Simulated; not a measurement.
# WF5: a trial structure relaxed, part 2 of 3

Where does WF5 go from the start given, structure listed in a database for this formula (C2/c, No. 15)?

DFT r2SCAN, scalar-relativistic, plane waves, PAW. The steps go on from the part before.

### 3 A loose first relaxation

input.yaml

```yaml
crystal:
  lattice:
    - [4.2208756692, -3.00526894, 0.0]
    - [4.2208756692, 3.00526894, 0.0]
    - [-3.4418163391, 0.0, 7.0811626846]
  atoms:
    - { symbol: W, position: [0.0, 0.0, 0.0], spin: 0.45 }
    - { symbol: W, position: [0.0, 0.0, 0.5], spin: 0.45 }
    - { symbol: F, position: [0.93843578, 0.06156422, 0.75] }
    - { symbol: F, position: [0.06156422, 0.93843578, 0.25] }
    - { symbol: F, position: [0.3242301, 0.15075728, 0.63114237] }
    - { symbol: F, position: [0.84924272, 0.6757699, 0.86885763] }
    - { symbol: F, position: [0.36376654, 0.79248699, 0.98914892] }
    - { symbol: F, position: [0.20751301, 0.63623346, 0.51085108] }
    - { symbol: F, position: [0.63623346, 0.20751301, 0.01085108] }
    - { symbol: F, position: [0.79248699, 0.36376654, 0.48914892] }
    - { symbol: F, position: [0.15075728, 0.3242301, 0.13114237] }
    - { symbol: F, position: [0.6757699, 0.84924272, 0.36885763] }
basis:
  ecutwfc: 500
kpoints:
  mp_grid: { grid: [4, 4, 4] }
hamiltonian:
  xc: r2scan
scf:
  occupations: { method: gaussian, width: 0.1 }
  lower_state_search: "off"
output:
  forces: true
  stress: true
  eigenvalues: true
  populations: true
magnetization:
  spin_polarized: true
relax:
  adjacent_minimum: "off"
  f_tol: 0.04
  max_steps: 70
  cell: { stress_tol: 0.4 }
```

On the command line:

```console
> dft run input.yaml --threads 1 --pin off --max-ram 3072MiB --backend cpu --events-out ev --progress --plain --runs-dir out
```

Standard output:

```text
Warning: RAYON_NUM_THREADS=1 ignored (pool sized by the plan → 1); use --threads N
Engine: dft, aarch64-unknown-linux-gnu
Pseudopotentials: kind: paw
Pseudopotential: W, paw, valence charge 14, recommended cutoff 500 eV (meta_gga), W.paw
Pseudopotential: F, paw, valence charge 7, recommended cutoff 500 eV (meta_gga), F.paw
Functional definition: r2SCAN
  parameter k0 = 0.174
  parameter k1 = 0.065
  parameter a1 = 4.9479
  exchange = r2scan_x(k0 = k0, k1 = k1, a1 = a1)
  correlation = r2scan_c
Crystal: 12 atoms, lattice volume = 179.647 Å³
Basis set: ecut = 500 eV, 4559 PW (Γ), exchange–correlation on 160×160×240 points (64 copies of the dense FFT grid, shifted against one another)
Bands: 62, of which v1, the nominal top of the filled ones, is band 49 counted from 1 (48 counted from 0)
Symmetry: 4 space group operations
Space group: C2/c (ITA 15), of the structure as read, at distance tolerance 5.6e-5 Å
Magnetic group: BNS 15.85 (UNI 92), of the structure as read, at distance tolerance 5.6e-5 Å
k-points: 24 of 64
Non-local potential: W, projectors of the file, l = 0: 3, l = 1: 2, l = 2: 2, l = 3: 1
Non-local potential: F, projectors of the file, l = 0: 2, l = 1: 2, l = 2: 1
PAW form: soft (Blöchl's): semilocal exchange-correlation on the pseudo side does not see the compensation charge
PAW frozen core: W, regenerated for the run's functional (the file was generated under x = pbe(κ = 0.804, μ = 0.2195149727645171), c = pbe(β = 0.06672455060314922))
PAW frozen core: F, regenerated for the run's functional (the file was generated under x = pbe(κ = 0.804, μ = 0.2195149727645171), c = pbe(β = 0.06672455060314922))
PAW one-centre angular grid: W, 590 points (default); XC on 160 Gauss nodes
PAW one-centre angular grid: F, 302 points (default); XC on 160 Gauss nodes
Initial density: superposition of atomic densities (chi_scale 0.1, normalization cell, long waves kept (reshape's long-wave potential 0.05 eV rms))
Starting moments: Σ|m| = 0.9 μB on 2 of 12 sites
Initial wavefunctions: pseudopotential atomic-orbital guess
Functional: x = r2scan, c = r2scan; τ floored in thin density (d = 2e-4 eV/Å³)
SCF iter   1: F=-28893.484118 eV  HF=-28894.672044 eV  |F-HF|=1.19e0  |Δ(HF+E_count)|=         —  Δρ=2.64e-2 (↑2.64e-2 ↓2.61e-2)  dr2=3.62e0  dr2_τ=2.02e-1  dr2_m=7.52e-2  M=1.048 μB ∫|m|=1.083 μB  β_m=0.30  ethr=3.10e-3  ⟨swp⟩=5.7  Hψ=11302  notcnv=0  defer=59
preconditioner: auto → none  [metal: Δε(μ)=0.002 eV  Ē_g=11.176 eV  σ=0.100 eV  W_gap=0.01  n_scr=36 (ndim 8)  ℏωp=21.8 eV  f_vac=0.187  D(μ)=6.69/eV (n_scr^D=52)  sad-step TF]
SCF iter   2: F=-28894.693661 eV  HF=-28894.637446 eV  |F-HF|=5.62e-2  |Δ(HF+E_count)|=   3.46e-2  Δρ=1.94e-2 (↑1.94e-2 ↓1.90e-2)  dr2=1.40e0  dr2_τ=4.29e-2  dr2_m=9.83e-2  M=1.461 μB ∫|m|=1.484 μB  β_m=1.00  ethr=3.10e-3  ⟨swp⟩=2.0  Hψ=3959  notcnv=0  defer=265  κ⁻¹=1.0e0(r=1)
SCF iter   3: F=-28895.234245 eV  HF=-28895.067728 eV  |F-HF|=1.67e-1  |Δ(HF+E_count)|=   4.30e-1  Δρ=1.27e-2 (↑1.27e-2 ↓1.11e-2)  dr2=3.01e-1  dr2_τ=1.99e-2  dr2_m=7.39e-2  M=2.000 μB ∫|m|=2.044 μB  β_m=1.00  ethr=1.43e-3  ⟨swp⟩=2.3  Hψ=5069  notcnv=0  defer=265  κ⁻¹=5.1e-2(r=2)
SCF iter   4: F=-28895.284227 eV  HF=-28895.237816 eV  |F-HF|=4.64e-2  |Δ(HF+E_count)|=   1.70e-1  Δρ=5.76e-3 (↑5.76e-3 ↓3.10e-3)  dr2=4.29e-2  dr2_τ=2.09e-3  dr2_m=9.18e-3  M=2.000 μB ∫|m|=2.083 μB  β_m=1.00  ethr=3.07e-4  ⟨swp⟩=2.0  Hψ=6211  notcnv=0  defer=280  κ⁻¹=2.6e-2(r=3)
SCF iter   5: F=-28895.295390 eV  HF=-28895.272010 eV  |F-HF|=2.34e-2  |Δ(HF+E_count)|=   3.42e-2  Δρ=2.84e-3 (↑2.84e-3 ↓1.24e-3)  dr2=9.32e-3  dr2_τ=3.15e-4  dr2_m=1.73e-3  M=2.000 μB ∫|m|=2.089 μB  β_m=1.20  ethr=4.38e-5  ⟨swp⟩=2.5  Hψ=5151  notcnv=0  defer=280
Mixer restart at iter 5: flushing history
spin-set hold released at iteration 5 (site moments contracting): the magnetisation degrees of freedom join the quasi-Newton model from the next iteration; the mixer history was flushed
SCF iter   6: F=-28895.297636 eV  HF=-28895.284360 eV  |F-HF|=1.33e-2  |Δ(HF+E_count)|=   1.23e-2  Δρ=1.96e-3 (↑1.96e-3 ↓1.32e-3)  dr2=6.64e-3  dr2_τ=1.44e-4  dr2_m=2.25e-4  M=2.000 μB ∫|m|=2.092 μB  β_m=1.20  ethr=9.51e-6  ⟨swp⟩=2.5  Hψ=5081  notcnv=0  defer=280  κ⁻¹=1.0e0(r=1)
SCF iter   7: F=-28895.298504 eV  HF=-28895.294595 eV  |F-HF|=3.91e-3  |Δ(HF+E_count)|=   1.02e-2  Δρ=1.04e-3 (↑8.18e-4 ↓1.04e-3)  dr2=1.93e-3  dr2_τ=4.77e-5  dr2_m=5.17e-5  M=2.000 μB ∫|m|=2.093 μB  β_m=1.20  ethr=6.77e-6  ⟨swp⟩=2.3  Hψ=5140  notcnv=0  defer=280  κ⁻¹=2.8e-1(r=2)
SCF iter   8: F=-28895.298838 eV  HF=-28895.298289 eV  |F-HF|=5.49e-4  |Δ(HF+E_count)|=   3.69e-3  Δρ=3.96e-4 (↑2.79e-4 ↓3.96e-4)  dr2=2.32e-4  dr2_τ=1.02e-5  dr2_m=1.50e-5  M=2.000 μB ∫|m|=2.095 μB  β_m=1.20  ethr=1.97e-6  ⟨swp⟩=2.0  Hψ=4688  notcnv=0  defer=280  κ⁻¹=1.2e-1(r=3)
SCF iter   9: F=-28895.298883 eV  HF=-28895.298773 eV  |F-HF|=1.10e-4  |Δ(HF+E_count)|=   4.84e-4  Δρ=1.59e-4 (↑1.44e-4 ↓1.59e-4)  dr2=4.71e-5  dr2_τ=1.62e-6  dr2_m=1.76e-6  M=2.000 μB ∫|m|=2.095 μB  β_m=1.20  ethr=2.37e-7  ⟨swp⟩=2.0  Hψ=4939  notcnv=0  defer=280  κ⁻¹=1.2e-2(r=4)
SCF iter  10: F=-28895.299097 eV  HF=-28895.299080 eV  |F-HF|=1.76e-5  |Δ(HF+E_count)|=   3.07e-4  Δρ=6.18e-5 (↑5.81e-5 ↓6.18e-5)  dr2=7.29e-6  dr2_τ=3.22e-7  dr2_m=5.16e-7  M=2.000 μB ∫|m|=2.096 μB  β_m=1.20  ethr=4.81e-8  ⟨swp⟩=2.0  Hψ=4900  notcnv=0  defer=280  κ⁻¹=3.5e-3(r=5)
SCF iter  11: F=-28895.299100 eV  HF=-28895.299097 eV  |F-HF|=3.14e-6  |Δ(HF+E_count)|=   1.73e-5  Δρ=3.08e-5 (↑3.08e-5 ↓2.56e-5)  dr2=2.05e-6  dr2_τ=4.52e-8  dr2_m=8.29e-8  M=2.000 μB ∫|m|=2.096 μB  β_m=1.20  ethr=7.44e-9  ⟨swp⟩=2.0  Hψ=5022  notcnv=0  defer=280  κ⁻¹=2.2e-4(r=6)
SCF iter  12: F=-28895.299101 eV  HF=-28895.299100 eV  |F-HF|=9.92e-7  |Δ(HF+E_count)|=   2.72e-6  Δρ=1.28e-5 (↑1.03e-5 ↓1.28e-5)  dr2=3.23e-7  dr2_τ=9.00e-9  dr2_m=8.00e-9  M=2.000 μB ∫|m|=2.096 μB  β_m=1.20  ethr=2.09e-9  ⟨swp⟩=2.0  Hψ=5048  notcnv=0  defer=280  κ⁻¹=9.3e-5(r=7)
iter 13 did not close the SCF: its close was put off for a magnetic moment that had not settled (scf_convergence_deferred on its scf_iter line)
SCF iter  13: F=-28895.299101 eV  HF=-28895.299101 eV  |F-HF|=1.94e-7  |Δ(HF+E_count)|=   9.50e-7  Δρ=5.25e-6 (↑5.25e-6 ↓3.55e-6)  dr2=3.84e-8  dr2_τ=2.64e-9  dr2_m=1.33e-8  M=2.000 μB ∫|m|=2.096 μB  β_m=1.20  ethr=1.02e-10  ⟨swp⟩=11.1  Hψ=12659  notcnv=0  κ⁻¹=8.4e-6(r=8)
SCF iter  14: F=-28895.299101 eV  HF=-28895.299101 eV  |F-HF|=8.07e-8  |Δ(HF+E_count)|=   1.51e-7  Δρ=2.01e-6 (↑2.01e-6 ↓1.40e-6)  dr2=7.03e-9  dr2_τ=3.54e-10  dr2_m=1.05e-9  M=2.000 μB ∫|m|=2.096 μB  ethr=3.92e-11  ⟨swp⟩=2.0  Hψ=9390  notcnv=0
SCF 1 converged in 14 iterations: F = -28895.299101 eV  dr2 = 7.03e-9
relax step   1: F+E_penalty+E_count = -28895.29910116 eV  Δ(F+E_penalty+E_count) = +0.000e0 eV  max|allowed force component| = 4.347e-1 eV/Å  Δτ_max = 0.0000 Å  P = -2.001 GPa  Ω = 179.647 Å³  (14 SCF iters, dr2 threshold 1.00e-7 eV, accepted)
[... from here on, the SCF cycles and remarks between the steps are left out ...]
relax step   2: F+E_penalty+E_count = -28895.32687582 eV  Δ(F+E_penalty+E_count) = -2.777e-2 eV  max|allowed force component| = 2.198e-2 eV/Å  Δτ_max = 0.0352 Å  P = +0.200 GPa  Ω = 182.196 Å³  energy of the carried Pulay correction = -2.121e-3 eV  (8 SCF iters, dr2 threshold 1.20e-6 eV, accepted)
relax step   3: F+E_penalty+E_count = -28895.32848704 eV  Δ(F+E_penalty+E_count) = -1.611e-3 eV  max|allowed force component| = 3.277e-2 eV/Å  Δτ_max = 0.0181 Å  P = +0.201 GPa  Ω = 184.030 Å³  energy of the carried Pulay correction = -3.616e-3 eV  (8 SCF iters, dr2 threshold 5.64e-7 eV, accepted)
relax step   4: F+E_penalty+E_count = -28895.33241637 eV  Δ(F+E_penalty+E_count) = -3.929e-3 eV  max|allowed force component| = 4.103e-2 eV/Å  Δτ_max = 0.0634 Å  P = +0.099 GPa  Ω = 187.711 Å³  energy of the carried Pulay correction = -6.544e-3 eV  (13 SCF iters, accepted)
relax step   5: F+E_penalty+E_count = -28895.33677167 eV  Δ(F+E_penalty+E_count) = -4.355e-3 eV  max|allowed force component| = 7.542e-2 eV/Å  Δτ_max = 0.0787 Å  P = -0.149 GPa  Ω = 189.995 Å³  energy of the carried Pulay correction = -8.313e-3 eV  (13 SCF iters, dr2 threshold 1.05e-7 eV, accepted)
relax step   6: F+E_penalty+E_count = -28895.34512919 eV  Δ(F+E_penalty+E_count) = -8.358e-3 eV  max|allowed force component| = 1.284e-1 eV/Å  Δτ_max = 0.0599 Å  P = -0.551 GPa  Ω = 188.511 Å³  energy of the carried Pulay correction = -7.168e-3 eV  (10 SCF iters, dr2 threshold 1.20e-6 eV, accepted)
relax step   7: F+E_penalty+E_count = -28895.37034150 eV  Δ(F+E_penalty+E_count) = -2.521e-2 eV  max|allowed force component| = 9.506e-2 eV/Å  Δτ_max = 0.1247 Å  P = -0.721 GPa  Ω = 180.708 Å³  energy of the carried Pulay correction = -8.889e-4 eV  (10 SCF iters, dr2 threshold 1.20e-6 eV, accepted)
relax step   8: F+E_penalty+E_count = -28895.39075270 eV  Δ(F+E_penalty+E_count) = -2.041e-2 eV  max|allowed force component| = 2.045e-1 eV/Å  Δτ_max = 0.0945 Å  P = +1.065 GPa  Ω = 172.435 Å³  energy of the carried Pulay correction = +6.282e-3 eV  (11 SCF iters, dr2 threshold 1.20e-6 eV, accepted)
relax step   9: F+E_penalty+E_count = -28895.39058897 eV  Δ(F+E_penalty+E_count) = +1.637e-4 eV  max|allowed force component| = 1.704e-1 eV/Å  Δτ_max = 0.0995 Å  P = +0.338 GPa  Ω = 162.766 Å³  energy of the carried Pulay correction = +1.543e-2 eV  (11 SCF iters, dr2 threshold 1.20e-6 eV, rejected (line search))
relax step  10: F+E_penalty+E_count = -28895.39347753 eV  Δ(F+E_penalty+E_count) = -2.725e-3 eV  max|allowed force component| = 1.952e-1 eV/Å  Δτ_max = 0.0942 Å  P = -1.340 GPa  Ω = 172.132 Å³  energy of the carried Pulay correction = +6.556e-3 eV  (14 SCF iters, accepted)
relax step  11: F+E_penalty+E_count = -28895.40574670 eV  Δ(F+E_penalty+E_count) = -1.227e-2 eV  max|allowed force component| = 3.815e-2 eV/Å  Δτ_max = 0.0502 Å  P = +0.016 GPa  Ω = 169.952 Å³  energy of the carried Pulay correction = +8.548e-3 eV  (10 SCF iters, dr2 threshold 1.20e-6 eV, accepted)
relax step  12: F+E_penalty+E_count = -28895.40093146 eV  Δ(F+E_penalty+E_count) = +4.815e-3 eV  max|allowed force component| = 4.015e-2 eV/Å  Δτ_max = 0.0000 Å  P = +0.153 GPa  Ω = 169.952 Å³  stress off target by 4.56e-1 GPa  SCF on the basis re-selected at this cell (its energy is not comparable with the rows above)  (8 SCF iters)
relax step  13: F+E_penalty+E_count = -28895.40764208 eV  Δ(F+E_penalty+E_count) = -6.711e-3 eV  max|allowed force component| = 7.603e-2 eV/Å  Δτ_max = 0.0996 Å  P = +0.411 GPa  Ω = 166.107 Å³  energy of the carried Pulay correction = +3.394e-3 eV  (12 SCF iters, dr2 threshold 5.20e-7 eV, accepted)
relax step  14: F+E_penalty+E_count = -28895.40953046 eV  Δ(F+E_penalty+E_count) = -1.888e-3 eV  max|allowed force component| = 2.128e-2 eV/Å  Δτ_max = 0.0327 Å  P = -0.011 GPa  Ω = 169.419 Å³  energy of the carried Pulay correction = +3.648e-4 eV  (10 SCF iters, dr2 threshold 1.17e-6 eV, accepted)
relax step  15: F+E_penalty+E_count = -28895.40872436 eV  Δ(F+E_penalty+E_count) = +8.061e-4 eV  max|allowed force component| = 2.135e-2 eV/Å  Δτ_max = 0.0000 Å  P = -0.011 GPa  Ω = 169.419 Å³  stress off target by 1.27e-1 GPa  SCF on the basis re-selected at this cell (its energy is not comparable with the rows above)  (7 SCF iters)
basis re-selected at this cell: Δ(F+E_penalty+E_count) = +8.061e-4 eV, ΔP = -0.000 GPa vs the last step (what re-selecting the basis moved, of the pressure what is left beyond the Pulay correction that the steps carried, after the strain that the cell walked since its last selection, with what the two solves' SCF thresholds leave and, on support functions, any second-order correction that the steps lacked; it is no measure of the basis error at this ecutwfc). This SCF's stress stands 1.27e-1 GPa from its target on what of the cell is left free (relax.cell.stress_tol is 4.00e-1 GPa) and its largest allowed force component is 2.13e-2 eV/Å (relax.f_tol is 4.00e-2 eV/Å): within both
SCF converged after 7 iterations
Stability not checked: this state was not tested for a lower state beside it, because the mixer in use, unlike msr1, does not test its closes by its own steps (another_mixer; see scf.mixing.algorithm and scf.lower_state_search)
Magnetization: 2.0000 μB (50.0000 up, 48.0000 down)
Absolute magnetization: 2.0975 μB (∫|ρ↑−ρ↓|, with the PAW one-centre terms)
Spin contamination: 0.0057 ħ² per cell (⟨S²⟩ above its minimum at these occupations)
Per-site moments (μB) at R_I (Å): [(0.40862861658631994, 0.7641286013020123), (0.4086286165863209, 0.7641286013020125), (0.017690774109661016, 0.8297908813377431), (0.017690774109661057, 0.8297908813377435), (0.03986711621063964, 0.7679229380791779), (0.0398671162106397, 0.7679229380791776), (0.020768223835519187, 0.7641286013020123), (0.020768223835519208, 0.7641286013020125), (0.020768223835519215, 0.7641286013020123), (0.020768223835519187, 0.7641286013020127), (0.039867116210639736, 0.7679229380791773), (0.03986711621063959, 0.7679229380791769)]
Free energy (F): -28895.408724 eV
Harris-Foulkes:  -28895.408724 eV  (|F-HF|=3.13e-9)
Internal energy: -28895.408654 eV  (E = F + TS)
E sigma→0 (E₀):  -28895.408689 eV
Entropy (-TS):   -0.000071 eV (-0.006 meV/atom)
Fermi energy:    4.870494 eV
--- Per-component energies (eV) ---
  E_band       = -1264.344542
  E_kinetic    = 2964.619847
  E_local      = -9565.504553  (includes V_loc(G=0)·N_el)
  E_nonlocal   = 725.103098
  E_hartree    = 3560.822285
  E_xc         = -1280.807174
  E_vxc        = -1668.068285  (∫ρ·V_xc dr)
  E_paw        = -19212.598791  (= ΣΔE_a)
  E_vpaw       = -954.533523  (= ΣTr[D̂ρ^β])
  E_aug_tail   = 0.010255  (compensation charges beyond the density's cutoff)
  E_vtau       = 112.383334  (kinetic-family band-sum trace: ∫τ·v_τ [+ j·A + Jᵃ·Aᵃ] dr)
  E_ewald      = -6085.563807
  E_core_change = -1.489813  (= ΣΔE_core)
  E_smearing   = -0.000071  (= −TS)
  E_closure    = -0.000000  (closes the sum)
  Σ components = -28895.408724   (vs F -28895.408724, Δ=0.00e0)
--- Forces (eV/Å), atoms counted from 1 ---
  atom   1  W     -0.00000000    -0.00000000     0.00000000
  atom   2  W      0.00000000     0.00000000     0.00000000
  atom   3  F      0.00000000     0.00042027    -0.00000000
  atom   4  F      0.00000000    -0.00042027     0.00000000
  atom   5  F      0.00548402    -0.00224736    -0.00428821
  atom   6  F     -0.00548402    -0.00224736     0.00428821
  atom   7  F     -0.01250634     0.02134621     0.00069853
  atom   8  F      0.01250634     0.02134621    -0.00069853
  atom   9  F      0.01250634    -0.02134621    -0.00069853
  atom  10  F     -0.01250634    -0.02134621     0.00069853
  atom  11  F      0.00548402     0.00224736    -0.00428821
  atom  12  F     -0.00548402     0.00224736     0.00428821
  max |Σ_I F_I| component: 3.47e-18 eV/Å
--- Stress (GPa, compression-positive) ---
        0.047816       0.000000       0.090504
        0.000000      -0.105204       0.000000
        0.090527       0.000000       0.024118
  P = ⅓ Tr σ = -0.0111 GPa (-0.111 kbar)
--- Band table (eV; the first three rows and the last of 48) ---
  k-point 0 ↑: bands = ["-74.2993", "-74.2984", "-38.1370", "-38.1361", "-38.0905", "-37.9884", "-37.9062", "-37.9011", "-23.0252", "-22.3875", "-21.4727", "-21.3886", "-21.0853", "-21.0472", "-20.4129", "-20.3656", "-20.2601", "-20.1739", "-5.9443", "-4.0329", "-3.8839", "-3.4825", "-3.4238", "-3.4136", "-3.0462", "-2.9547", "-2.7145", "-2.6653", "-2.6352", "-2.5711", "-1.7638", "-1.7122", "-1.3675", "-1.3493", "-1.0361", "-1.0201", "-0.8837", "-0.7028", "-0.6300", "-0.4786", "-0.2901", "-0.2067", "-0.1683", "-0.1609", "-0.0558", "0.0300", "0.1112", "0.1688", "4.3108", "4.5325", "5.1238", "5.6815", "6.1082", "6.1612", "7.4464", "10.0939", "10.4093", "11.3812", "11.4930", "13.6382", "13.6574", "15.8453"]
[... 3 lines left out ...]
--- Relaxed structure (13 steps of the walk, 12 accepted, 2 SCFs on fresh bases) ---
  F+E_penalty+E_count = -28895.40872436 eV   max|allowed force component| = 2.135e-2 eV/Å   (the final SCF, on the basis selected at the relaxed cell)
  cell:  # Å, volume = 169.4188 Å³
    - [4.807890696785251, -2.5201502762671733, 0.28896876619035594]
    - [4.807890696785251, 2.5201502762671733, 0.28896876619035594]
    - [-3.435695113802977, 0.0, 6.78468495992515]
  atoms:
    - { symbol: W, position: [6.121932734978579e-19, 4.849467336239081e-20, 3.062215121376635e-19] }
    - { symbol: W, position: [-2.7755575615628914e-17, -2.7755575615628914e-17, 0.5] }
    - { symbol: F, position: [0.8696210412101466, 0.13037895878985348, 0.7500000000000001] }
    - { symbol: F, position: [0.13037895878985345, 0.8696210412101465, 0.25] }
    - { symbol: F, position: [0.324307900844895, 0.06378903233362263, 0.6376318257519934] }
    - { symbol: F, position: [0.9362109676663773, 0.6756920991551051, 0.8623681742480068] }
    - { symbol: F, position: [0.39803078195061636, 0.783905309220457, 0.9637257844687813] }
    - { symbol: F, position: [0.21609469077954285, 0.6019692180493835, 0.5362742155312186] }
    - { symbol: F, position: [0.6019692180493835, 0.2160946907795429, 0.036274215531218575] }
    - { symbol: F, position: [0.7839053092204572, 0.3980307819506166, 0.46372578446878143] }
    - { symbol: F, position: [0.06378903233362257, 0.3243079008448949, 0.13763182575199331] }
    - { symbol: F, position: [0.6756920991551052, 0.9362109676663775, 0.3623681742480068] }
--- Löwdin populations: 12 sites ---
  site symbol       q [e]    m [muB]
     0      W     11.8339     0.8350
     1      W     11.8339     0.8350
     2      F      7.3964     0.0140
     3      F      7.3964     0.0140
     4      F      7.4002     0.0421
     5      F      7.4002     0.0421
     6      F      7.3838     0.0214
     7      F      7.3838     0.0214
     8      F      7.3838     0.0214
     9      F      7.3838     0.0214
    10      F      7.4002     0.0421
    11      F      7.4002     0.0421
  spilling = 0.004114 (of n_electrons = 98.000000)
```

Wall time 24 min (1 thread of Arm Neoverse V1, shared host); peak memory 1.1 GiB.

Relaxation path:

| step | energy from step 1 (eV/cell) | largest force component (eV/Å) | pressure (GPa) | volume (Å³) |
| --- | --- | --- | --- | --- |
| 1 | 0.0000 | 0.4347 | -2.00 | 179.65 |
| 2 | -0.0278 | 0.0220 | 0.20 | 182.20 |
| 3 | -0.0294 | 0.0328 | 0.20 | 184.03 |
| 4 | -0.0333 | 0.0410 | 0.10 | 187.71 |
| 5 | -0.0377 | 0.0754 | -0.15 | 190.00 |
| 6 | -0.0460 | 0.1284 | -0.55 | 188.51 |
| 7 | -0.0712 | 0.0951 | -0.72 | 180.71 |
| 8 | -0.0917 | 0.2045 | 1.06 | 172.44 |
| 9 | -0.0915 | 0.1704 | 0.34 | 162.77 |
| 10 | -0.0944 | 0.1952 | -1.34 | 172.13 |
| 11 | -0.1066 | 0.0382 | 0.02 | 169.95 |
| 12 | -0.1018 | 0.0401 | 0.15 | 169.95 |
| 13 | -0.1085 | 0.0760 | 0.41 | 166.11 |
| 14 | -0.1104 | 0.0213 | -0.01 | 169.42 |
| 15 | -0.1096 | 0.0213 | -0.01 | 169.42 |

Step 1 is the start. Steps 12, 15 each repeat the geometry before them on a plane-wave basis chosen anew, so the energy can jump there without any move. Step 9 was tried and not accepted.

Lengths and angles in the start's conventional setting:

|  | before | after | change |
| --- | --- | --- | --- |
| a (Å) | 8.442 | 9.633 | +14.1 % |
| b (Å) | 6.011 | 5.040 | -16.1 % |
| c (Å) | 7.873 | 7.605 | -3.4 % |
| β (°) | 115.92 | 113.42 | -2.2 % |
| volume (Å³/atom) | 14.97 | 14.12 | -5.7 % |
| shortest distance (Å) | 1.854 | 1.852 | -0.1 % |
| space group (0.01 Å) | C2/c | C2/c | same |

Forces and stress were held to the start's 4 operations: a distortion of lower symmetry was not tested.

Site by site:

```
atom  moment in the atom's sphere (μB)  Löwdin electrons
  W1                              0.41             11.83
  W2                              0.41             11.83
  F3                              0.02              7.40
  F4                              0.02              7.40
  F5                              0.04              7.40
  F6                              0.04              7.40
  F7                              0.02              7.38
  F8                              0.02              7.38
  F9                              0.02              7.38
 F10                              0.02              7.38
 F11                              0.04              7.40
 F12                              0.04              7.40
```

The Löwdin counts miss 0.40 of the 98 electrons, which the atomic orbitals do not span, so they are no charges.

(Part 2 of 3 ends here.)
